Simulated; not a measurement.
# LiMg: a sublattice displacement scan

This session takes LiMg and sets out to measure how stiffly every Mg atom is held.

Computed with an electronic-structure code (DFT PBEsol, scalar-relativistic, plane waves, PAW, unless a step's input says otherwise).

### 1 The starting structure

Symmetry: R-3m, No. 166, trigonal system. The conventional cell has a = 3.092 Å, b = 3.092 Å, c = 15.243 Å, α = 90.00°, β = 90.00°, γ = 120.00°. Li (site symmetry -3m) has 6 Li at 3.09 Å and 6 Mg at 3.10 Å as nearest neighbours. Around Mg (site symmetry -3m) lie 6 Mg at 3.09 Å and 6 Li at 3.10 Å.

Coordinates:

```
Li Mg
1.0
     1.54575    0.89244    5.08105
    -1.54575    0.89244    5.08105
     0.00000   -1.78488    5.08105
Li Mg
1 1
Direct
  0.00000 0.00000 0.00000
  0.50000 0.50000 0.50000
```

It goes back to an entry of the Materials Project, which need not be the stable form.

The cell is taken as given, not relaxed at this level.

### 2 The reference: the undisturbed cell on the scan's mesh

input.yaml

```yaml
crystal:
  lattice:
    - [1.5457510101, 0.8924397618, 5.0810520986]
    - [-1.5457510101, 0.8924397618, 5.0810520986]
    - [0.0, -1.7848795236, 5.0810520986]
  atoms:
    - { symbol: Li, position: [0.0, 0.0, 0.0] }
    - { symbol: Mg, position: [0.5, 0.5, 0.5] }
basis:
  ecutwfc: 420
kpoints:
  mp_grid: { grid: [18, 18, 18] }
hamiltonian:
  xc: pbesol
scf:
  occupations: { method: gaussian, width: 0.15 }
output:
  forces: true
  stress: true
  eigenvalues: true
```

The program printed, shortened:

```text
Warning: RAYON_NUM_THREADS=1 ignored (pool sized by the plan → 1); use --threads N
[...]
Pseudopotentials: kind: paw
Pseudopotential: Li, paw, valence charge 3, recommended cutoff 420 eV (normal), Li.paw
Pseudopotential: Mg, paw, valence charge 10, recommended cutoff 420 eV (normal), Mg.paw
Functional definition: PBEsol
[...]
Crystal: 2 atoms, lattice volume = 42.056 Å³
Basis set: ecut = 420 eV, 821 PW (Γ), FFT grids on a1−a3, a2−a3, a3, exchange–correlation on 48×48×72 points (8 copies of the dense FFT grid, shifted against one another)
Bands: 11, of which v1, the nominal top of the filled ones, is band 7 counted from 1 (6 counted from 0)
Symmetry: 12 space group operations
Space group: R-3m (ITA 166), of the structure as read, at distance tolerance 3.5e-5 Å
k-points: 580 of 5832
[...]
SCF iter   1: F=—  HF=-2115.120584 eV  |F-HF|=—  |Δ(HF+E_count)|=         —  Δρ=1.85e-3  dr2=9.50e-4  ethr=1.77e-3  ⟨swp⟩=5.0  Hψ=36299  notcnv=0
[...]
SCF iter   7: F=-2115.119104 eV  HF=-2115.119104 eV  |F-HF|=7.87e-9  |Δ(HF+E_count)|=   1.39e-7  Δρ=3.23e-6  dr2=8.42e-9  ethr=7.69e-10  ⟨swp⟩=4.9  Hψ=23327  notcnv=0
[...]
SCF converged after 7 iterations
Free energy (F): -2115.119104 eV
[...]
E sigma→0 (E₀):  -2115.114380 eV
Entropy (-TS):   -0.009447 eV (-4.724 meV/atom)
Fermi energy:    3.523870 eV
[...]
--- Forces (eV/Å), atoms counted from 1 ---
  atom   1  Li    -0.00000000     0.00000000     0.00000000
  atom   2  Mg    -0.00000000     0.00000000     0.00000000
[...]
--- Stress (GPa, compression-positive) ---
        0.064385       0.000000       0.000000
        0.000000       0.064385      -0.000000
        0.000000      -0.000000      -0.637567
  P = ⅓ Tr σ = -0.1696 GPa (-1.696 kbar)
--- Band table (eV; the first three rows and the last of 580) ---
  k-point 0: bands = ["-72.0201", "-42.2614", "-38.9649", "-38.9418", "-38.9418", "-2.2273", "2.6154", "4.5810", "16.1202", "16.1202", "16.5362"]
[...]
```

It took 4.4 s on 1 thread of an x86-64 CPU, shared host; peak memory 0.55 GiB.

The reference gives a free energy of -2115.1191 eV, pressure -0.17 GPa, largest force 0.000 eV/Å and gap on the mesh none (metal).

### 3 Next: a sublattice displacement scan

Every Mg atom is moved by x along the Cartesian unit vector (-0.500, -0.866, 0.000); the cell and all other atoms stay fixed. Forces below are components along that vector, summed over the moved atoms.

### 4 At x = -0.500 Å

input.yaml: that of step 2 with these lines changed.

```diff
@@ -7,3 +7,3 @@
     - { symbol: Li, position: [0.0, 0.0, 0.0] }
-    - { symbol: Mg, position: [0.5, 0.5, 0.5] }
+    - { symbol: Mg, position: [0.6617336805, 0.5, 0.3382663195] }
 basis:
```

The program printed, shortened:

```text
Warning: RAYON_NUM_THREADS=1 ignored (pool sized by the plan → 1); use --threads N
[...]
[... 4 set-up lines as earlier in the session ...]
[...]
Crystal: 2 atoms, lattice volume = 42.056 Å³
Basis set: ecut = 420 eV, 821 PW (Γ), FFT grids on a1−a3, a2−a3, a3, exchange–correlation on 48×48×72 points (8 copies of the dense FFT grid, shifted against one another)
Bands: 11, of which v1, the nominal top of the filled ones, is band 7 counted from 1 (6 counted from 0)
Symmetry: 2 space group operations
Space group: C2 (ITA 5), of the structure as read, at distance tolerance 3.5e-5 Å
k-points: 1550 of 5832 (time reversal used)
[...]
SCF iter   1: F=—  HF=-2115.070207 eV  |F-HF|=—  |Δ(HF+E_count)|=         —  Δρ=1.90e-3  dr2=1.17e-3  ethr=1.77e-3  ⟨swp⟩=5.0  Hψ=97009  notcnv=0
[...]
SCF iter   7: F=-2115.068610 eV  HF=-2115.068610 eV  |F-HF|=6.67e-9  |Δ(HF+E_count)|=   9.95e-8  Δρ=2.83e-6  dr2=7.44e-9  ethr=7.69e-10  ⟨swp⟩=4.7  Hψ=54994  notcnv=0
[...]
SCF converged after 7 iterations
Free energy (F): -2115.068610 eV
[...]
E sigma→0 (E₀):  -2115.063858 eV
Entropy (-TS):   -0.009503 eV (-4.751 meV/atom)
Fermi energy:    3.539234 eV
[...]
--- Forces (eV/Å), atoms counted from 1 ---
  atom   1  Li     0.09230378     0.15987484     0.00000000
  atom   2  Mg    -0.09230395    -0.15987514    -0.00000000
[...]
--- Stress (GPa, compression-positive) ---
       -0.107230      -0.294486      -0.860543
       -0.294486      -0.447274       0.496835
       -0.860543       0.496835       0.556662
  P = ⅓ Tr σ = 0.0007 GPa (0.007 kbar)
--- Band table (eV; the first three rows and the last of 1550) ---
  k-point 0: bands = ["-72.0350", "-42.2934", "-38.9827", "-38.9557", "-38.9551", "-2.2257", "2.6000", "4.5924", "15.9385", "15.9677", "16.5649"]
[...]
```

Run time: 17 s. Hardware: 1 thread of an x86-64 CPU, shared host; peak memory 1.1 GiB.

### 5 x = 0.375 Å

input.yaml: that of step 4 with these lines changed.

```diff
@@ -7,3 +7,3 @@
     - { symbol: Li, position: [0.0, 0.0, 0.0] }
-    - { symbol: Mg, position: [0.6617336805, 0.5, 0.3382663195] }
+    - { symbol: Mg, position: [0.3786997396, 0.5, 0.6213002604] }
 basis:
```

The program printed, shortened:

```text
Warning: RAYON_NUM_THREADS=1 ignored (pool sized by the plan → 1); use --threads N
[...]
[... 4 set-up lines as earlier in the session ...]
[...]
Crystal: 2 atoms, lattice volume = 42.056 Å³
Basis set: ecut = 420 eV, 821 PW (Γ), FFT grids on a1−a3, a2−a3, a3, exchange–correlation on 48×48×72 points (8 copies of the dense FFT grid, shifted against one another)
Bands: 11, of which v1, the nominal top of the filled ones, is band 7 counted from 1 (6 counted from 0)
[... 2 set-up lines as earlier in the session ...]
k-points: 1550 of 5832 (time reversal used)
[...]
SCF iter   1: F=—  HF=-2115.091184 eV  |F-HF|=—  |Δ(HF+E_count)|=         —  Δρ=1.89e-3  dr2=1.12e-3  ethr=1.77e-3  ⟨swp⟩=5.0  Hψ=96966  notcnv=0
[...]
SCF iter   7: F=-2115.089617 eV  HF=-2115.089617 eV  |F-HF|=6.52e-9  |Δ(HF+E_count)|=   1.03e-7  Δρ=2.85e-6  dr2=7.19e-9  ethr=7.69e-10  ⟨swp⟩=4.7  Hψ=56309  notcnv=0
[...]
SCF converged after 7 iterations
Free energy (F): -2115.089617 eV
[...]
E sigma→0 (E₀):  -2115.084865 eV
Entropy (-TS):   -0.009504 eV (-4.752 meV/atom)
Fermi energy:    3.533415 eV
[...]
--- Forces (eV/Å), atoms counted from 1 ---
  atom   1  Li    -0.07486153    -0.12966397    -0.00000000
  atom   2  Mg     0.07486171     0.12966428     0.00000000
[...]
--- Stress (GPa, compression-positive) ---
       -0.035497      -0.173529      -0.502215
       -0.173529      -0.235871       0.289954
       -0.502215       0.289954       0.061067
  P = ⅓ Tr σ = -0.0701 GPa (-0.701 kbar)
--- Band table (eV; the first three rows and the last of 1550) ---
  k-point 0: bands = ["-72.0290", "-42.2798", "-38.9754", "-38.9502", "-38.9499", "-2.2265", "2.6064", "4.5877", "15.9919", "16.0134", "16.5674"]
[...]
```

It took 17 s on 1 thread of an x86-64 CPU, shared host; peak memory 1.1 GiB.

### 6 x = -0.250 Å

input.yaml: that of step 5 with these lines changed.

```diff
@@ -7,3 +7,3 @@
     - { symbol: Li, position: [0.0, 0.0, 0.0] }
-    - { symbol: Mg, position: [0.3786997396, 0.5, 0.6213002604] }
+    - { symbol: Mg, position: [0.5808668402, 0.5, 0.4191331598] }
 basis:
```

The program printed, shortened:

```text
Warning: RAYON_NUM_THREADS=1 ignored (pool sized by the plan → 1); use --threads N
[...]
[... 4 set-up lines as earlier in the session ...]
[...]
Crystal: 2 atoms, lattice volume = 42.056 Å³
Basis set: ecut = 420 eV, 821 PW (Γ), FFT grids on a1−a3, a2−a3, a3, exchange–correlation on 48×48×72 points (8 copies of the dense FFT grid, shifted against one another)
Bands: 11, of which v1, the nominal top of the filled ones, is band 7 counted from 1 (6 counted from 0)
[... 2 set-up lines as earlier in the session ...]
k-points: 1550 of 5832 (time reversal used)
[...]
SCF iter   1: F=—  HF=-2115.107174 eV  |F-HF|=—  |Δ(HF+E_count)|=         —  Δρ=1.87e-3  dr2=1.04e-3  ethr=1.77e-3  ⟨swp⟩=5.0  Hψ=96984  notcnv=0
[...]
SCF iter   7: F=-2115.105646 eV  HF=-2115.105646 eV  |F-HF|=6.50e-9  |Δ(HF+E_count)|=   1.12e-7  Δρ=2.90e-6  dr2=7.02e-9  ethr=7.69e-10  ⟨swp⟩=4.8  Hψ=58709  notcnv=0
[...]
SCF converged after 7 iterations
Free energy (F): -2115.105646 eV
[...]
E sigma→0 (E₀):  -2115.100901 eV
Entropy (-TS):   -0.009489 eV (-4.744 meV/atom)
Fermi energy:    3.528437 eV
[...]
--- Forces (eV/Å), atoms counted from 1 ---
  atom   1  Li     0.05269031     0.09126229     0.00000000
  atom   2  Mg    -0.05269043    -0.09126251    -0.00000000
[...]
--- Stress (GPa, compression-positive) ---
        0.018959      -0.079746      -0.229151
       -0.079746      -0.073124       0.132300
       -0.229151       0.132300      -0.318168
  P = ⅓ Tr σ = -0.1241 GPa (-1.241 kbar)
--- Band table (eV; the first three rows and the last of 1550) ---
  k-point 0: bands = ["-72.0243", "-42.2697", "-38.9697", "-38.9458", "-38.9456", "-2.2270", "2.6113", "4.5841", "16.0506", "16.0625", "16.5592"]
[...]
```

Run time: 18 s. Hardware: 1 thread of an x86-64 CPU, shared host; peak memory 1.1 GiB.

### 7 Results of the scan

All points in order; energies are free energies above the reference cell:

```
 x (Å)  ΔE (meV/cell)  force on the moved atoms (eV/Å)  pressure (GPa)
-0.500           50.5                            0.185             0.0
-0.250           13.5                            0.105            -0.1
 0.000            0.0                            0.000            -0.2
 0.375           29.5                           -0.150            -0.1
```

### 8 Results

| quantity | value |
| --- | --- |
| force constant along x, from the points at -0.250, 0 and 0.375 Å | 0.41 eV/Å² |

**Reading.** Near the site the force constant is 0.41 eV/Å². The step of 0.38 Å is wide, so anharmonic terms mix in. No sampled point lies below the undisturbed cell.
